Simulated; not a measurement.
# HfO2: Mg on a Hf site

What does Mg on a Hf site do to the electrons of HfO2 (Pca2_1 host)? The defect is relaxed in a supercell and its densities are compared with the perfect crystal's.

Program: an electronic-structure code. Level of theory: DFT PBE, scalar-relativistic, plane waves, PAW. These are calculated values, not measurements.

## (1) The system as given

It takes space group Pca2_1 (No. 29, orthorhombic). The conventional cell has a = 5.219 Å, b = 5.005 Å, c = 5.033 Å, α = 90.00°, β = 90.00°, γ = 90.00°. Hf (site symmetry 1) has 7 O at 2.02 to 2.23 Å in its first shell of neighbours. Around O (site symmetry 1) lie 3 Hf at 2.02 to 2.13 Å. O (site symmetry 1) is surrounded by 4 Hf at 2.11 to 2.23 Å.

Coordinates:

```xyz
48
Lattice="-5.2195 5.0048 5.0327 5.2195 -5.0048 5.0327 5.2195 5.0048 -5.0327" Properties=species:S:1:pos:R:3 pbc="T T T"
Hf    0.1723    1.3387    1.2151
Hf    0.1723    1.3387    6.2478
Hf    0.1723    6.3434    1.2151
Hf    5.3917    1.3387    1.2151
Hf    2.4375    1.3387   -1.3013
Hf    2.4375    1.3387    3.7314
Hf    2.4375    6.3434   -1.3013
Hf    7.6569    1.3387   -1.3013
Hf   -2.4375    3.6661    6.2478
Hf    2.7820   -1.3387    6.2478
Hf    2.7820    3.6661    1.2151
Hf    2.7820    3.6661    6.2478
Hf   -0.1723    3.6661    3.7314
Hf    5.0472   -1.3387    3.7314
Hf    5.0472    3.6661   -1.3012
Hf    5.0472    3.6661    3.7314
O     1.9201    0.3571    1.9087
O     1.9201    0.3571    6.9414
O     1.9201    5.3619    1.9087
O     7.1396    0.3571    1.9087
O    -4.5298    5.3619    4.4251
O     0.6896    0.3571    4.4251
O     0.6896    5.3619   -0.6076
O     0.6896    5.3619    4.4251
O    -1.3886    2.3028    2.4776
O    -1.3886    2.3028    7.5102
O    -1.3886    7.3075    2.4776
O     3.8308    2.3028    2.4776
O    -1.2211    2.3028    4.9939
O     3.9984   -2.7020    4.9939
O     3.9984    2.3028   -0.0388
O     3.9984    2.3028    4.9939
O     1.3886    2.7020   -0.0388
O     1.3886    2.7020    4.9939
O     1.3886    7.7068   -0.0388
O     6.6081    2.7020   -0.0388
O     1.2211    2.7020    2.4776
O     6.4405   -2.3028    2.4776
O     6.4405    2.7020   -2.5551
O     6.4405    2.7020    2.4776
O    -0.6896    4.6476    1.9087
O     4.5298   -0.3571    1.9087
O     4.5298    4.6476   -3.1240
O     4.5298    4.6476    1.9087
O    -1.9201    4.6476    4.4251
O     3.2994   -0.3571    4.4251
O     3.2994    4.6476   -0.6076
O     3.2994    4.6476    4.4251
```

The runs take a perfect supercell of 48 atoms; the defect goes to fractional position (0.255, 0.137, 0.150).

## (2) The perfect supercell

Contents of input.yaml:

```yaml
crystal:
  lattice:
    - [-5.219463, 5.004764, 5.032685]
    - [5.219463, -5.004764, 5.032685]
    - [5.219463, 5.004764, -5.032685]
  atoms:
    - { symbol: Hf, position: [0.25446, 0.137223, 0.150243] }
    - { symbol: Hf, position: [0.75446, 0.637223, 0.150243] }
    - { symbol: Hf, position: [0.75446, 0.137223, 0.650243] }
    - { symbol: Hf, position: [0.25446, 0.637223, 0.650243] }
    - { symbol: Hf, position: [0.00446, 0.104217, 0.367237] }
    - { symbol: Hf, position: [0.50446, 0.604217, 0.367237] }
    - { symbol: Hf, position: [0.50446, 0.104217, 0.867237] }
    - { symbol: Hf, position: [0.00446, 0.604217, 0.867237] }
    - { symbol: Hf, position: [0.986981, 0.387223, 0.132763] }
    - { symbol: Hf, position: [0.486981, 0.887223, 0.132763] }
    - { symbol: Hf, position: [0.486981, 0.387223, 0.632763] }
    - { symbol: Hf, position: [0.986981, 0.887223, 0.632763] }
    - { symbol: Hf, position: [0.736981, 0.354217, 0.349757] }
    - { symbol: Hf, position: [0.236981, 0.854217, 0.349757] }
    - { symbol: Hf, position: [0.236981, 0.354217, 0.849757] }
    - { symbol: Hf, position: [0.736981, 0.854217, 0.849757] }
    - { symbol: O, position: [0.225311, 0.37357, 0.219614] }
    - { symbol: O, position: [0.725311, 0.87357, 0.219614] }
    - { symbol: O, position: [0.725311, 0.37357, 0.719614] }
    - { symbol: O, position: [0.225311, 0.87357, 0.719614] }
    - { symbol: O, position: [0.975311, 0.005697, 0.101741] }
    - { symbol: O, position: [0.475311, 0.505697, 0.101741] }
    - { symbol: O, position: [0.475311, 0.005697, 0.601741] }
    - { symbol: O, position: [0.975311, 0.505697, 0.601741] }
    - { symbol: O, position: [0.476205, 0.11312, 0.097033] }
    - { symbol: O, position: [0.976205, 0.61312, 0.097033] }
    - { symbol: O, position: [0.976205, 0.11312, 0.597033] }
    - { symbol: O, position: [0.476205, 0.61312, 0.597033] }
    - { symbol: O, position: [0.726205, 0.379172, 0.113084] }
    - { symbol: O, position: [0.226205, 0.879172, 0.113084] }
    - { symbol: O, position: [0.226205, 0.379172, 0.613084] }
    - { symbol: O, position: [0.726205, 0.879172, 0.613084] }
    - { symbol: O, position: [0.266088, 0.129172, 0.402967] }
    - { symbol: O, position: [0.766088, 0.629172, 0.402967] }
    - { symbol: O, position: [0.766088, 0.129172, 0.902967] }
    - { symbol: O, position: [0.266088, 0.629172, 0.902967] }
    - { symbol: O, position: [0.516088, 0.36312, 0.386916] }
    - { symbol: O, position: [0.016088, 0.86312, 0.386916] }
    - { symbol: O, position: [0.016088, 0.36312, 0.886916] }
    - { symbol: O, position: [0.516088, 0.86312, 0.886916] }
    - { symbol: O, position: [0.653956, 0.12357, 0.398259] }
    - { symbol: O, position: [0.153956, 0.62357, 0.398259] }
    - { symbol: O, position: [0.153956, 0.12357, 0.898259] }
    - { symbol: O, position: [0.653956, 0.62357, 0.898259] }
    - { symbol: O, position: [0.903956, 0.255697, 0.280386] }
    - { symbol: O, position: [0.403956, 0.755697, 0.280386] }
    - { symbol: O, position: [0.403956, 0.255697, 0.780386] }
    - { symbol: O, position: [0.903956, 0.755697, 0.780386] }
basis:
  ecutwfc: 420
  fft_grid_basis: typed
kpoints:
  mp_grid: { grid: [2, 2, 2] }
hamiltonian:
  xc: pbe
  pseudopotentials: { kind: paw }
scf:
  occupations: { method: gaussian, width: 0.05 }
output:
  forces: true
  stress: false
  eigenvalues: true
  bader: false
  write_density: true
  volumetric_format: npy
```

Command:

```sh
$ dft run input.yaml --threads 4 --pin off --max-ram 10240MiB --backend cpu --events-out ev --progress --plain --runs-dir out
```

Output, shortened:

```text
Warning: the atoms were moved onto the symmetric positions of the space group found under crystal.symmetry.tolerance 1.0e-5 (fractional; no operation is sought that the atoms, as they stand in a round, miss by more than twice it, and no atom is moved by as much as it), and the run uses [...]
Warning: RAYON_NUM_THREADS=4 ignored (pool sized by the plan → 4); use --threads N
[...]
Pseudopotentials: kind: paw
Pseudopotential: Hf, paw, valence charge 26, recommended cutoff 420 eV (normal), Hf.paw
Pseudopotential: O, paw, valence charge 6, recommended cutoff 420 eV (normal), O.paw
Functional definition: PBE
[...]
Crystal: 48 atoms, lattice volume = 525.859 Å³
Basis set: ecut = 420 eV, 10293 PW (Γ), exchange–correlation on 120×120×120 points (8 copies of the dense FFT grid, shifted against one another)
[...]
SCF iter   8: F=-269784.980348 eV  HF=-269784.980348 eV  |F-HF|=9.95e-9  |Δ(HF+E_count)|=   1.09e-7  Δρ=3.67e-6  dr2=6.05e-8  ethr=1.64e-11  ⟨swp⟩=10.0  Hψ=8110  notcnv=0
[...]
SCF converged after 8 iterations
Free energy (F): -269784.980348 eV
[...]
E sigma→0 (E₀):  -269784.980348 eV
Fermi energy:    17.492845 eV
[...]
--- Forces (eV/Å), atoms counted from 1 ---
  atom   1  Hf    -0.05227585     0.02670298     0.08950224
  atom   2  Hf    -0.05227585     0.02670298     0.08950224
  atom   3  Hf    -0.05227585     0.02670298     0.08950224
  atom   4  Hf    -0.05227585     0.02670298     0.08950224
  atom   5  Hf     0.05227585     0.02670298     0.08950224
  atom   6  Hf     0.05227585     0.02670298     0.08950224
  atom   7  Hf     0.05227585     0.02670298     0.08950224
  atom   8  Hf     0.05227585     0.02670298     0.08950224
[...]
--- Band table (eV; the first three rows and the last of 5) ---
[...]
```

Run time: 6.5 s. Hardware: 4 threads of AMD EPYC 9R45 (Zen 5), shared host; peak memory 3.7 GiB.

## (3) Relaxing the defect cell

Atoms within 3.2 Å of the site are nudged at random by about 0.03 Å, and the nearest get small starting moments, so that symmetry and spin can break.

Changes to input.yaml since step 2:

```diff
@@ -6,3 +6,3 @@
   atoms:
-    - { symbol: Hf, position: [0.25446, 0.137223, 0.150243] }
+    - { symbol: Mg, position: [0.2616629105, 0.1429375341, 0.1537731681], spin: 0.5 }
     - { symbol: Hf, position: [0.75446, 0.637223, 0.150243] }
@@ -22,3 +22,3 @@
     - { symbol: Hf, position: [0.736981, 0.854217, 0.849757] }
-    - { symbol: O, position: [0.225311, 0.37357, 0.219614] }
+    - { symbol: O, position: [0.2206263608, 0.3738668447, 0.2200381848], spin: 0.5 }
     - { symbol: O, position: [0.725311, 0.87357, 0.219614] }
@@ -26,3 +26,3 @@
     - { symbol: O, position: [0.225311, 0.87357, 0.719614] }
-    - { symbol: O, position: [0.975311, 0.005697, 0.101741] }
+    - { symbol: O, position: [0.9766053906, 0.0051723576, 0.1029664302], spin: 0.5 }
     - { symbol: O, position: [0.475311, 0.505697, 0.101741] }
@@ -30,3 +30,3 @@
     - { symbol: O, position: [0.975311, 0.505697, 0.601741] }
-    - { symbol: O, position: [0.476205, 0.11312, 0.097033] }
+    - { symbol: O, position: [0.4673601856, 0.1098619743, 0.0940446653] }
     - { symbol: O, position: [0.976205, 0.61312, 0.097033] }
@@ -35,6 +35,6 @@
     - { symbol: O, position: [0.726205, 0.379172, 0.113084] }
-    - { symbol: O, position: [0.226205, 0.879172, 0.113084] }
+    - { symbol: O, position: [0.2239338067, 0.8790664775, 0.1111374201], spin: 0.5 }
     - { symbol: O, position: [0.226205, 0.379172, 0.613084] }
     - { symbol: O, position: [0.726205, 0.879172, 0.613084] }
-    - { symbol: O, position: [0.266088, 0.129172, 0.402967] }
+    - { symbol: O, position: [0.2659390621, 0.1280065791, 0.4019933458], spin: 0.5 }
     - { symbol: O, position: [0.766088, 0.629172, 0.402967] }
@@ -42,3 +42,3 @@
     - { symbol: O, position: [0.266088, 0.629172, 0.902967] }
-    - { symbol: O, position: [0.516088, 0.36312, 0.386916] }
+    - { symbol: O, position: [0.5130823853, 0.3643582766, 0.3831514209], spin: 0.5 }
     - { symbol: O, position: [0.016088, 0.86312, 0.386916] }
@@ -48,3 +48,3 @@
     - { symbol: O, position: [0.153956, 0.62357, 0.398259] }
-    - { symbol: O, position: [0.153956, 0.12357, 0.898259] }
+    - { symbol: O, position: [0.1541967378, 0.128113696, 0.8938291628], spin: 0.5 }
     - { symbol: O, position: [0.653956, 0.62357, 0.898259] }
@@ -54,2 +54,4 @@
     - { symbol: O, position: [0.903956, 0.755697, 0.780386] }
+magnetization:
+  spin_polarized: true
 basis:
@@ -67,5 +69,10 @@
   stress: false
-  eigenvalues: true
+  eigenvalues: false
   bader: false
-  write_density: true
+  write_density: false
   volumetric_format: npy
+  populations: true
+relax:
+  adjacent_minimum: "off"
+  max_steps: 30
+  f_tol: 0.05
```

Command:

```sh
$ dft run input.yaml --threads 4 --pin off --max-ram 10240MiB --backend cpu --events-out ev --progress --plain --runs-dir out
```

Output:

```text
settings of this run that can trade accuracy for cost: output.eigenvalues: false. Do not mix this run's numbers with those of runs without the same settings; the input reference describes each key
Warning: RAYON_NUM_THREADS=4 ignored (pool sized by the plan → 4); use --threads N
Engine: dft, x86_64-unknown-linux-gnu
Pseudopotentials: kind: paw
Pseudopotential: Mg, paw, valence charge 10, recommended cutoff 420 eV (normal), Mg.paw
Pseudopotential: Hf, paw, valence charge 26, recommended cutoff 420 eV (normal), Hf.paw
Pseudopotential: O, paw, valence charge 6, recommended cutoff 420 eV (normal), O.paw
Functional definition: PBE
  parameter kappa = 0.804
  parameter beta = 0.06672455060314922
  exchange = pbe_x(kappa = kappa, mu = beta*pi^2/3)
  correlation = pbe_c(beta = beta)
Crystal: 48 atoms, lattice volume = 525.859 Å³
Basis set: ecut = 420 eV, 10293 PW (Γ), exchange–correlation on 120×120×120 points (8 copies of the dense FFT grid, shifted against one another)
Bands: 358, of which v1, the nominal top of the filled ones, is band 296 counted from 1 (295 counted from 0)
Symmetry: 1 space group operations
Space group: P1 (ITA 1), of the structure as read, at distance tolerance 8.1e-5 Å
Magnetic group: BNS 1.1 (UNI 1), of the structure as read, at distance tolerance 8.1e-5 Å
k-points: 8
Non-local potential: Mg, projectors of the file, l = 0: 3, l = 1: 2, l = 2: 1
Non-local potential: Hf, projectors of the file, l = 0: 3, l = 1: 2, l = 2: 2, l = 3: 3
Non-local potential: O, projectors of the file, l = 0: 2, l = 1: 2, l = 2: 1
PAW form: soft (Blöchl's): semilocal exchange-correlation on the pseudo side does not see the compensation charge
PAW one-centre angular grid: Mg, 110 points (default); XC on 64 Gauss nodes
PAW one-centre angular grid: Hf, 590 points (default); XC on 64 Gauss nodes
PAW one-centre angular grid: O, 110 points (default); XC on 64 Gauss nodes
Initial density: superposition of atomic densities (chi_scale 0.1, normalization cell, long waves kept (reshape's long-wave potential 0.23 eV rms))
Starting moments: Σ|m| = 3.5 μB on 7 of 48 sites
Initial wavefunctions: pseudopotential atomic-orbital guess
Functional: x = pbe(κ = 0.804, μ = 0.2195149727645171), c = pbe(β = 0.06672455060314922)
SCF iter   1: F=—  HF=-255989.205513 eV  |F-HF|=—  |Δ(HF+E_count)|=         —  Δρ=5.15e-2 (↑5.15e-2 ↓5.05e-2)  dr2=6.12e1  dr2_m=8.67e-1  M=2.000 μB ∫|m|=2.407 μB  β_m=0.30  ethr=3.10e-3  ⟨swp⟩=5.0  Hψ=21155  notcnv=0  defer=317
Mixer restart at iter 1: flushing history
preconditioner: auto → Kerker (q_TF=auto, 2.783 Å⁻¹)  [metal: Δε(μ)=0.011 eV  Ē_g=18.845 eV  σ=0.050 eV  W_gap=0.12  n_scr=188 (ndim 8)  ℏωp=38.1 eV  f_vac=0.000  D(μ)=11.68/eV (n_scr^D=78)]
spin=Collinear: Kerker preconditioning applied to the charge; magnetization (m = ρ↑ − ρ↓) channel mixes plain (no charge-response kernel on spin).
SCF iter   2: F=—  HF=-255979.734124 eV  |F-HF|=—  |Δ(HF+E_count)|=    9.47e0  Δρ=3.36e-2 (↑3.30e-2 ↓3.36e-2)  dr2=2.90e1  dr2_m=4.81e-1  M=2.000 μB ∫|m|=2.317 μB  β_m=0.52  ethr=3.10e-3  ⟨swp⟩=3.0  Hψ=11146  notcnv=0  defer=864
SCF iter   3: F=—  HF=-255978.587160 eV  |F-HF|=—  |Δ(HF+E_count)|=    1.15e0  Δρ=1.49e-2 (↑1.31e-2 ↓1.49e-2)  dr2=5.90e0  dr2_m=6.72e-2  M=2.000 μB ∫|m|=2.217 μB  β_m=0.59  ethr=3.10e-3  ⟨swp⟩=2.5  Hψ=8629  notcnv=0  defer=865
SCF iter   4: F=—  HF=-255979.669533 eV  |F-HF|=—  |Δ(HF+E_count)|=    1.08e0  Δρ=8.18e-3 (↑5.78e-3 ↓8.18e-3)  dr2=1.16e0  dr2_m=5.25e-2  M=1.972 μB ∫|m|=2.181 μB  β_m=0.67  ethr=9.97e-4  ⟨swp⟩=2.0  Hψ=11003  notcnv=0  defer=869
SCF iter   5: F=—  HF=-255979.709507 eV  |F-HF|=—  |Δ(HF+E_count)|=   4.00e-2  Δρ=4.30e-3 (↑3.40e-3 ↓4.30e-3)  dr2=3.15e-1  dr2_m=2.01e-2  M=1.959 μB ∫|m|=2.161 μB  β_m=0.83  ethr=1.97e-4  ⟨swp⟩=2.0  Hψ=9211  notcnv=0  defer=869
SCF iter   6: F=—  HF=-255979.757813 eV  |F-HF|=—  |Δ(HF+E_count)|=   4.83e-2  Δρ=3.72e-3 (↑1.97e-3 ↓3.72e-3)  dr2=2.02e-1  dr2_m=1.18e-2  M=1.983 μB ∫|m|=2.183 μB  β_m=0.76  ethr=5.33e-5  ⟨swp⟩=2.0  Hψ=10341  notcnv=0  defer=869
[... 121 lines left out ...]
    - { symbol: O, position: [0.7254973620183129, 0.3735947002207924, 0.7266669977040382] }
    - { symbol: O, position: [0.22331448979891996, 0.8749528976929725, 0.7249905433219594] }
    - { symbol: O, position: [0.9638031373839044, -0.004250823795193426, 0.10109801587170986] }
    - { symbol: O, position: [0.47864606446606406, 0.5085845698323329, 0.10116484006333554] }
    - { symbol: O, position: [0.47517923044196064, 0.0021813001116503666, 0.6019416345918529] }
    - { symbol: O, position: [0.972846924238766, 0.5034876762039248, 0.5999338204950204] }
    - { symbol: O, position: [0.4867013215481628, 0.11379587552177955, 0.09833747340780022] }
    - { symbol: O, position: [0.9754888670498562, 0.6166753875906347, 0.09668492621917288] }
    - { symbol: O, position: [0.9756552452470609, 0.11453618551773814, 0.598618304508926] }
    - { symbol: O, position: [0.46912941483237525, 0.6118902378489135, 0.591720789305794] }
    - { symbol: O, position: [0.7254093726764717, 0.3812755551220828, 0.10985941427389863] }
    - { symbol: O, position: [0.2251334604226991, 0.8778095004333367, 0.10710779240997848] }
    - { symbol: O, position: [0.22521795234201145, 0.3784902191022773, 0.6114961758250295] }
    - { symbol: O, position: [0.7247635142506672, 0.878323177388504, 0.6111455004933619] }
    - { symbol: O, position: [0.2674143614844984, 0.12747865181513496, 0.40450793668365004] }
    - { symbol: O, position: [0.768171766096291, 0.6297278233583399, 0.4017446076105301] }
    - { symbol: O, position: [0.7678968675598782, 0.12831165357110036, 0.9059037863214369] }
    - { symbol: O, position: [0.26693560627884144, 0.62686067538253, 0.9020948230808937] }
    - { symbol: O, position: [0.5241090991745976, 0.3711640421736333, 0.39787643324010136] }
    - { symbol: O, position: [0.01902713545374138, 0.864510554231461, 0.39121325325658507] }
    - { symbol: O, position: [0.01724546976363467, 0.363561514133621, 0.8884800426039695] }
    - { symbol: O, position: [0.5133736291454726, 0.8598669531562055, 0.8842928780998972] }
    - { symbol: O, position: [0.6531978878397866, 0.12468815306558129, 0.4005245344371995] }
    - { symbol: O, position: [0.1526207221610106, 0.6252084842051083, 0.397449314271605] }
    - { symbol: O, position: [0.1625447218297909, 0.1266458467654316, 0.905045241161529] }
    - { symbol: O, position: [0.6476274449595629, 0.62123016164545, 0.8950001111026409] }
    - { symbol: O, position: [0.909313708678307, 0.25996115535115893, 0.28291726914163623] }
    - { symbol: O, position: [0.4033553168306425, 0.7553999979532207, 0.2801385361787287] }
    - { symbol: O, position: [0.3989267394779631, 0.2507309242895326, 0.7769872150861481] }
    - { symbol: O, position: [0.8982172183047685, 0.7513344393232537, 0.7757750414601334] }
--- Löwdin populations: 48 sites ---
  site symbol       q [e]    m [muB]
     0     Mg      8.3799    -0.0035
     1     Hf     24.5863    -0.0019
     2     Hf     24.5900    -0.0019
     3     Hf     24.5849    -0.0046
     4     Hf     24.5995    -0.0115
     5     Hf     24.5827    -0.0089
     6     Hf     24.5900    -0.0064
     7     Hf     24.5858    -0.0055
     8     Hf     24.5919    -0.0133
     9     Hf     24.5890    -0.0021
    10     Hf     24.5920    -0.0018
    11     Hf     24.5857    -0.0166
    12     Hf     24.5863    -0.0070
    13     Hf     24.5940    -0.0036
    14     Hf     24.5855    -0.0150
    15     Hf     24.6009    -0.0094
    16      O      6.6891     0.2688
    17      O      6.6577     0.0167
    18      O      6.6564     0.0117
    19      O      6.6362     0.0961
    20      O      6.7010     0.1612
    21      O      6.6414     0.0246
    22      O      6.6584     0.0136
    23      O      6.6544     0.0686
    24      O      6.6872     0.0214
    25      O      6.6504     0.0097
    26      O      6.6607     0.0120
    27      O      6.6555     0.0158
    28      O      6.6587     0.0047
    29      O      6.7669     0.0182
    30      O      6.6522     0.0133
    31      O      6.6602     0.0085
    32      O      6.7239     0.0140
    33      O      6.6486     0.0164
    34      O      6.6590     0.0093
    35      O      6.6555     0.0042
    36      O      6.7279     0.0214
    37      O      6.6541     0.0091
    38      O      6.6584     0.0161
    39      O      6.6522     0.0080
    40      O      6.6456     0.0082
    41      O      6.6488     0.0729
    42      O      6.6809     0.4382
    43      O      6.6549     0.0116
    44      O      6.6388     0.1080
    45      O      6.6542     0.0225
    46      O      6.6469     0.0386
    47      O      6.6381     0.0632
  spilling = 0.002537 (of n_electrons = 592.000000)
settings of this run that can trade accuracy for cost: output.eigenvalues: false. Do not mix this run's numbers with those of runs without the same settings; the input reference describes each key
```

Run time: 4.2 min. Hardware: 4 threads of AMD EPYC 9R45 (Zen 5), shared host; peak memory 4.9 GiB.

```csv
step,energy from step 1 (eV),largest force component (eV/Å)
1,0.000,1.038
2,-0.342,0.497
3,-0.441,0.321
4,-0.408,0.262
5,-0.494,0.098
6,-0.500,0.040
```

(Part 1 of 3 ends here.)
